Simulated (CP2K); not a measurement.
InPt in CP2K: convergence with cutoff ry

Input of the first run (cutoff ry 90 Ry); the others differ in this setting and in those tied to it:

Contents of inpt_converge.inp:

```
&GLOBAL
  PROJECT inpt_converge
  RUN_TYPE ENERGY_FORCE
  PRINT_LEVEL LOW
&END GLOBAL
&FORCE_EVAL
  METHOD QS
  STRESS_TENSOR ANALYTICAL
  &DFT
    BASIS_SET_FILE_NAME BASIS_MOLOPT_UZH
    POTENTIAL_FILE_NAME POTENTIAL_UZH
    &MGRID
      CUTOFF 90
      REL_CUTOFF 60
      NGRIDS 4
    &END MGRID
    &QS
      METHOD GPW
      EPS_DEFAULT 1.0E-9
    &END QS
    &KPOINTS
      SCHEME MONKHORST-PACK 8 8 8
      GAMMA_CENTERED T
      SYMMETRY T
      SYMMETRY_BACKEND SPGLIB
    &END KPOINTS
    &SCF
      SCF_GUESS ATOMIC
      EPS_SCF 1.0E-6
      MAX_SCF 100
      ADDED_MOS 13
      CHOLESKY OFF
      EPS_EIGVAL 1.0E-7
      &DIAGONALIZATION ON
        ALGORITHM STANDARD
      &END DIAGONALIZATION
      &MIXING ON
        METHOD BROYDEN_MIXING
        ALPHA 0.4
        BETA 1.5
        NBUFFER 8
      &END MIXING
      &SMEAR ON
        METHOD FERMI_DIRAC
        ELECTRONIC_TEMPERATURE [K] 116.045
      &END SMEAR
    &END SCF
    &XC
      &XC_FUNCTIONAL
        &GGA_X_PBE
        &END GGA_X_PBE
        &GGA_C_PBE
        &END GGA_C_PBE
      &END XC_FUNCTIONAL
    &END XC
    &PRINT
      &KPOINTS ON
      &END KPOINTS
      &MULLIKEN ON
      &END MULLIKEN
      &MO ON
        ENERGIES T
        OCCUPATION_NUMBERS T
        &EACH
          QS_SCF 0
        &END EACH
        ADD_LAST NUMERIC
      &END MO
    &END PRINT
  &END DFT
  &SUBSYS
    &CELL
      A 4.6985009246 0.0000000000 0.0000000000
      B 3.6325753951 2.9799843854 0.0000000000
      C 3.6325753952 1.2993540739 2.6817878230
      PERIODIC XYZ
    &END CELL
    &COORD
      SCALED
      Pt  0.0000000000 0.0000000000 0.0000000000
      In  0.5000000000 0.5000000000 0.5000000000
    &END COORD
    &KIND Pt
      BASIS_SET DZVP-MOLOPT-PBE-GTH-q18
      POTENTIAL GTH-PBE-q18
    &END KIND
    &KIND In
      BASIS_SET DZVP-MOLOPT-PBE-GTH-q13
      POTENTIAL GTH-PBE-q13
    &END KIND
    &PRINT
      &ATOMIC_COORDINATES ON
      &END ATOMIC_COORDINATES
      &CELL ON
      &END CELL
    &END PRINT
  &END SUBSYS
  &PRINT
    &FORCES ON
    &END FORCES
    &STRESS_TENSOR ON
    &END STRESS_TENSOR
  &END PRINT
&END FORCE_EVAL
```

Potentials or basis: POTENTIAL_UZH Pt GTH-PBE-q18, In GTH-PBE-q13; DZVP-MOLOPT-PBE-GTH basis.

The run is started by

```bash
$ OMP_NUM_THREADS=1 cp2k.psmp -i inpt_converge.inp -o inpt_converge.out
```

The cell comes from a database or a generator and needn't be the stable form of this composition.

Hardware: 1 thread of Intel(R) Xeon(R) Platinum 8375C CPU @ 2.90GHz (Ice Lake) (shared host).

Problem. The values tried are 90 Ry, 140 Ry, 190 Ry, 250 Ry, 320 Ry, 380 Ry, 450 Ry, 560 Ry, 720 Ry, loosest first. From which on does the pressure stay within 0.1 GPa of the tightest run that finished?

Solution. From 190 Ry on.

```tsv
cutoff ry	energy less the tightest run, at zero smearing (meV/atom)	pressure (GPa)	SCF cycles	CPU time (s)	peak memory (GiB)
90 Ry	-575.55	7.70	14	160	0.32
140 Ry	-3.89	1.22	13	190	0.33
190 Ry	-0.66	0.91	14	190	0.34
250 Ry	-0.94	0.93	13	180	0.36
320 Ry	-0.05	0.84	13	150	0.4
380 Ry	0.01	0.84	13	180	0.43
450 Ry	0.01	0.84	13	160	0.44
560 Ry	0.00	0.84	13	220	0.54
720 Ry	0.00	0.84	13	190	0.57
```

Against the tightest run, the energy stays within 1 meV/atom from 190 Ry on. The tightest run that finished is the yardstick and may itself not be fully converged.

Caveat, for the tightest run too: the basis of atomic orbitals isn't converged, which shifts pressures, moduli and gaps. The run has no spin-orbit coupling, so splittings on Pt are missing.
